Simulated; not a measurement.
# Al₂O₃: a line through a two-coordinate scan, part 2 of 2

One line of a two-coordinate grid on Al2O3 (R3m, No. 160; 5 atoms in the cell): strain +e along z and -e/2 along x and y is varied, at amplitude of mode 4 (231 cm⁻¹) = −0.173 Å.

DFT LDA, scalar-relativistic, plane waves, PAW. Earlier steps stand in the parts before.

## 10. Grid point (−0.173 Å, 2.33 %)

Input file input.yaml:

```yaml
crystal:
  lattice:
    - [1.476759242, 0.8526073459, 5.8509235295]
    - [-1.476759242, 0.8526073459, 5.8509235295]
    - [0.0, -1.7052146918, 5.8509235295]
  atoms:
    - { symbol: Al, position: [0.8070175507, 0.7491257342, 0.8649093672] }
    - { symbol: Al, position: [0.3066577902, 0.3588493803, 0.2544662001] }
    - { symbol: O, position: [0.9718568122, 1.0208464073, 0.9228672171] }
    - { symbol: O, position: [0.4178961341, 0.4015633905, 0.4342288777] }
    - { symbol: O, position: [0.1935706928, 0.1705269969, 0.2166143887] }
basis:
  ecutwfc: 520.0
kpoints:
  mp_grid: { grid: [9, 9, 9] }
hamiltonian:
  xc: lda
scf:
  occupations: { method: gaussian, width: 0.05 }
output:
  forces: true
  stress: true
  eigenvalues: true
  write_density: true
  write_potential: true
  elf: true
  volumetric_format: npy
```

Command:

```bash
> dft run input.yaml --threads 1 --pin off --max-ram 2048MiB --backend cpu --events-out ev --progress --plain --runs-dir out
```

The program printed:

```text
[... 32 lines left out ...]
SCF 1 converged in 6 iterations: F = -2699.156589 eV  dr2 = 2.72e-9
SCF converged after 6 iterations
Free energy (F): -2699.156589 eV
Harris-Foulkes:  -2699.156589 eV  (|F-HF|=1.66e-9)
Internal energy: -2699.156589 eV  (E = F + TS)
E sigma→0 (E₀):  -2699.156589 eV
Fermi energy:    9.908072 eV
--- Per-component energies (eV) ---
  E_band       = 16.030503
  E_kinetic    = 587.691819
  E_local      = -1025.650849  (includes V_loc(G=0)·N_el)
  E_nonlocal   = 171.091726
  E_hartree    = 374.848619
  E_xc         = -301.478613
  E_vxc        = -345.197714  (∫ρ·V_xc dr)
  E_paw        = -1330.914099  (= ΣΔE_a)
  E_vpaw       = -121.603885  (= ΣTr[D̂ρ^β])
  E_aug_tail   = 0.002404  (compensation charges beyond the density's cutoff)
  E_ewald      = -1175.149795
  E_core_change = 0.402198  (= ΣΔE_core)
  E_smearing   = -0.000000  (= −TS)
  E_closure    = 0.000000  (closes the sum)
  Σ components = -2699.156589   (vs F -2699.156589, Δ=0.00e0)
--- Forces (eV/Å), atoms counted from 1 ---
  atom   1  Al    -0.46220070     0.85036937    -0.10624827
  atom   2  Al     0.43308655    -0.71221407     0.11904231
  atom   3  O      0.05262553    -0.35544516     0.02061321
  atom   4  O     -0.10530954     0.02203107    -0.21374093
  atom   5  O      0.08179984     0.19525347     0.18033829
  max |Σ_I F_I| component: 5.31e-6 eV/Å
--- Stress (GPa, compression-positive) ---
        3.750241       1.423003       1.273669
        1.423003       8.636378      -0.098464
        1.273669      -0.098465      -5.223450
  P = ⅓ Tr σ = 2.3877 GPa (23.877 kbar)
--- Band table (eV; the first three rows and the last of 365) ---
  k-point 0: bands = ["-12.1784", "-10.2765", "-8.9487", "2.6492", "2.9350", "3.5027", "3.5559", "5.8880", "5.9645", "6.8624", "6.8729", "7.7181", "12.0980", "15.4407", "15.5599", "20.1047", "20.4111"]
  k-point 1: bands = ["-12.0446", "-10.1898", "-8.8861", "2.2196", "2.8690", "3.4188", "3.6930", "5.6512", "5.7627", "6.3725", "6.8609", "7.5317", "12.7306", "15.7640", "16.0195", "19.5580", "20.4513"]
  k-point 2: bands = ["-11.6789", "-9.9528", "-8.7444", "1.3784", "2.5724", "3.2347", "3.7132", "4.7946", "5.4381", "5.9650", "6.7874", "7.0744", "13.8275", "16.0730", "17.0478", "18.9128", "19.9353"]
  k-point 364: bands = ["-10.8686", "-9.2976", "-8.6893", "0.0388", "1.9223", "2.5037", "2.9492", "4.1825", "4.9822", "5.6861", "6.5617", "6.7417", "14.4683", "15.8174", "17.1437", "18.9791", "19.9299"]
```

It took 21 s on 1 thread of Intel Xeon 6975P-C (Granite Rapids), shared host; peak memory 0.67 GiB.

Density in a lattice plane of the grid's cell (edges 2.95 and 2.95 Å, at 0.916 of the third edge), which holds Al and O.

Ten even steps from '0' (0.06 e/Å³) to '9' (7.33 e/Å³):
```
986421100000000001246899
987532100000000001135689
987542100000000000123578
776542100000000000012346
454432100000000000001123
233321100000000000000012
111111100000000000000001
001111000000000000000000
000000000000000000000000
000000000000000000000000
000000000000000000000000
000000000000000000000000
000000000000000000000000
000000000000000000000000
000000000000000000000000
000000000000000001111111
110000000000000011222222
321100000000000011234444
542110000000000012345666
864211000000000012346888
```
Columns run along the first of these edges and rows up along the second, over one cell in 24 and 20 even steps from the bottom left corner. Atoms in the plane (fractional): Al at (0.31, 0.25), O at (0.97, 0.92).

ELF in the same plane.

Ten even steps from ' ' (0.00) to '@' (0.85):
```
==**##@@@@@@@@##++--..  ..::++##@@@@@@@@%%**==--
--++##%%@@@@@@%%##==::....::==**%%@@@@@@%%##++==
==++**%%@@@@@@%%##++--......::==##%%@@@@@@%%##++
####%%%%@@@@@@%%%%**==::......--++**%%@@@@@@%%%%
@@@@@@@@@@@@@@%%%%**==::........--++**%%%%@@@@@@
@@@@@@@@@@@@@@%%##**==::..    ....--==**##%%@@@@
@@@@@@@@@@@@@@%%##**==::..        ..::==++##%%@@
@@@@@@@@@@@@@@%%##++==::..          ..::--++**%%
**####%%%%%%####**==--::..            ....::==++
--==============--::::....          ........::::
......................    ......................
                          ..::::--------::::....
..                      ..::--==++++++++++====--
==::..                  ..::==****##########**++
##++--..                ..--**##%%%%%%%%%%%%%%%%
@@%%**--..              ..--**%%@@@@@@@@@@@@@@@@
@@@@%%##==::            ..--##%%@@@@@@@@@@@@@@@@
@@@@@@@@##++::..        ..--##@@@@@@@@@@@@%%%%@@
%%@@@@@@@@%%++--        ..--##%%@@@@@@@@%%######
**%%@@@@@@@@%%**::..    ..--**%%@@@@@@@@##**++++
```
Columns run along the first of these edges and rows up along the second, over one cell in 24 and 20 even steps from the bottom left corner. Atoms in the plane (fractional): Al at (0.31, 0.25), O at (0.97, 0.92).

Both are smooth fields of the valence electrons: close to the nuclei they are not physical.

Outside the cores ELF peaks at 0.87 on the O–Al line, 0.7 Å from O; 0.86 in the shell around O, 0.6 Å from O.

That is 0.219 eV from the zero.

## 11. Point (−0.173 Å, 4.67 %)

input.yaml, as its differences from that of step 10:

```diff
@@ -2,5 +2,5 @@
   lattice:
-    - [1.476759242, 0.8526073459, 5.8509235295]
-    - [-1.476759242, 0.8526073459, 5.8509235295]
-    - [0.0, -1.7052146918, 5.8509235295]
+    - [1.4592774966, 0.8425142555, 5.9847177351]
+    - [-1.4592774966, 0.8425142555, 5.9847177351]
+    - [0.0, -1.6850285109, 5.9847177351]
   atoms:
@@ -23,5 +23 @@
   eigenvalues: true
-  write_density: true
-  write_potential: true
-  elf: true
-  volumetric_format: npy
```

Command:

```bash
> dft run input.yaml --threads 1 --pin off --max-ram 2048MiB --backend cpu --events-out ev --progress --plain --runs-dir out
```

The program printed, cut to the lines that bear on the results:

```text
Warning: RAYON_NUM_THREADS=1 ignored (pool sized by the plan → 1); use --threads N
[...]
[... 4 set-up lines as earlier in the session ...]
[...]
Crystal: 5 atoms, lattice volume = 44.148 Å³
Basis set: ecut = 520 eV, 1205 PW (Γ), FFT grids on a1−a3, a2−a3, a3
Bands: 17, of which v1, the nominal top of the filled ones, is band 12 counted from 1 (11 counted from 0)
[... 2 set-up lines as earlier in the session ...]
k-points: 365 of 729 (time reversal used)
[...]
SCF iter   1: F=—  HF=-2699.068568 eV  |F-HF|=—  |Δ(HF+E_count)|=         —  Δρ=1.50e-2  dr2=9.15e-2  ethr=1.77e-3  ⟨swp⟩=5.7  Hψ=35931  notcnv=0
[...]
SCF iter   6: F=-2699.039946 eV  HF=-2699.039946 eV  |F-HF|=1.07e-9  |Δ(HF+E_count)|=   7.28e-9  Δρ=3.30e-6  dr2=2.20e-9  ethr=2.72e-10  ⟨swp⟩=2.2  Hψ=21150  notcnv=0
[...]
SCF converged after 6 iterations
Free energy (F): -2699.039946 eV
[...]
E sigma→0 (E₀):  -2699.039946 eV
Fermi energy:    9.897895 eV
[...]
--- Forces (eV/Å), atoms counted from 1 ---
  atom   1  Al    -0.47800451     0.87356955    -0.19636227
  atom   2  Al     0.43595211    -0.71899040     0.19774133
  atom   3  O      0.01357077    -0.25772015     0.00822046
  atom   4  O     -0.08066752    -0.02968251    -0.24396713
  atom   5  O      0.10915134     0.13281824     0.23437211
[...]
--- Stress (GPa, compression-positive) ---
       10.825265       1.120613       1.175099
        1.120613      14.743245       0.006397
        1.175099       0.006396     -12.355398
  P = ⅓ Tr σ = 4.4044 GPa (44.044 kbar)
--- Band table (eV; the first three rows and the last of 365) ---
  k-point 0: bands = ["-12.4341", "-10.3598", "-8.9127", "2.6483", "2.6828", "3.2037", "3.2686", "6.1081", "6.1937", "7.0253", "7.0682", "7.6484", "12.1474", "15.5548", "15.7263", "20.3029"]
[...]
```

Run time: 14 s. Hardware: 1 thread of Intel Xeon 6975P-C (Granite Rapids), shared host; peak memory 0.68 GiB.

That is 0.336 eV from the zero.

## 12. Grid point (−0.173 Å, 7.00 %)

input.yaml, as its differences from that of step 11:

```diff
@@ -2,5 +2,5 @@
   lattice:
-    - [1.4592774966, 0.8425142555, 5.9847177351]
-    - [-1.4592774966, 0.8425142555, 5.9847177351]
-    - [0.0, -1.6850285109, 5.9847177351]
+    - [1.4418704594, 0.8324642979, 6.1179401706]
+    - [-1.4418704594, 0.8324642979, 6.1179401706]
+    - [0.0, -1.6649285958, 6.1179401706]
   atoms:
```

Command:

```bash
> dft run input.yaml --threads 1 --pin off --max-ram 2048MiB --backend cpu --events-out ev --progress --plain --runs-dir out
```

The program printed, cut to the lines that bear on the results:

```text
[...]
SCF converged after 6 iterations
Free energy (F): -2698.835214 eV
[...]
E sigma→0 (E₀):  -2698.835214 eV
Fermi energy:    9.875846 eV
[...]
--- Forces (eV/Å), atoms counted from 1 ---
  atom   1  Al    -0.49245813     0.89470853    -0.27106769
  atom   2  Al     0.43716297    -0.72261632     0.27058277
  atom   3  O     -0.02388354    -0.16645891    -0.01369325
  atom   4  O     -0.05616895    -0.07887571    -0.21607012
  atom   5  O      0.13534919     0.07323968     0.23025546
[...]
--- Stress (GPa, compression-positive) ---
       18.795477       0.846594       1.098187
        0.846594      21.829467       0.087122
        1.098187       0.087122     -19.293892
  P = ⅓ Tr σ = 7.1104 GPa (71.104 kbar)
--- Band table (eV; the first three rows and the last of 365) ---
  k-point 0: bands = ["-12.7488", "-10.3870", "-8.8644", "2.4032", "2.6456", "2.8919", "2.9708", "6.3516", "6.4455", "7.2209", "7.2883", "7.5805", "12.1712", "15.6694", "15.9785", "20.2221"]
[...]
```

It took 14 s on 1 thread of Intel Xeon 6975P-C (Granite Rapids), shared host; peak memory 0.68 GiB.

That is 0.541 eV from the zero.

## 13. What came out

The summary covers parts 1 to 2.

| strain +e along z and -e/2 along x and y (%) | step | energy (eV) | slope (eV per %) | pressure (GPa) | band gap on the k-mesh (eV) | largest force on an atom (eV/Å) |
| --- | --- | --- | --- | --- | --- | --- |
| −7.00 | 3 | 0.583 | −0.11 | 1.6 | 3.79 | 0.975 |
| −4.67 | 4 | 0.370 | −0.07 | 0.7 | 3.94 | 0.923 |
| −2.33 | 6 | 0.238 | −0.04 | 0.5 | 4.09 | 0.918 |
| 0.00 | 9 | 0.188 | 0.00 | 1.1 | 4.24 | 0.939 |
| 2.33 | 10 | 0.219 | 0.03 | 2.4 | 4.38 | 0.974 |
| 4.67 | 11 | 0.336 | 0.07 | 4.4 | 4.50 | 1.015 |
| 7.00 | 12 | 0.541 | 0.11 | 7.1 | 4.59 | 1.057 |

Energies count from the relaxed high-symmetry cell. Slopes come from the forces (and the stress, where the cell changes), not from differences of energies.

| run | outcome |
| --- | --- |
| step 5, run with same input (against step 4) | 0.0 meV/atom |
| step 7, run with hubbard.sites [{species: Al, l: p, u_eff: 20.0}] (against step 6) | converged, 9 SCF cycles; not a sound result |

In words: Along the line the energy is lowest at 0.00 %, 0.188 eV from the zero. A fit to energies and slopes at the lowest point and its two neighbours puts the minimum at 0.280 %, with a curvature of about 0.015 eV per %². The highest point computed, at −7.00 %, lies 0.395 eV above the lowest. This is one cut through a surface in two coordinates; the map's lowest point lies off it. With the other coordinates free, the energies away from the reference would be the same or lower.
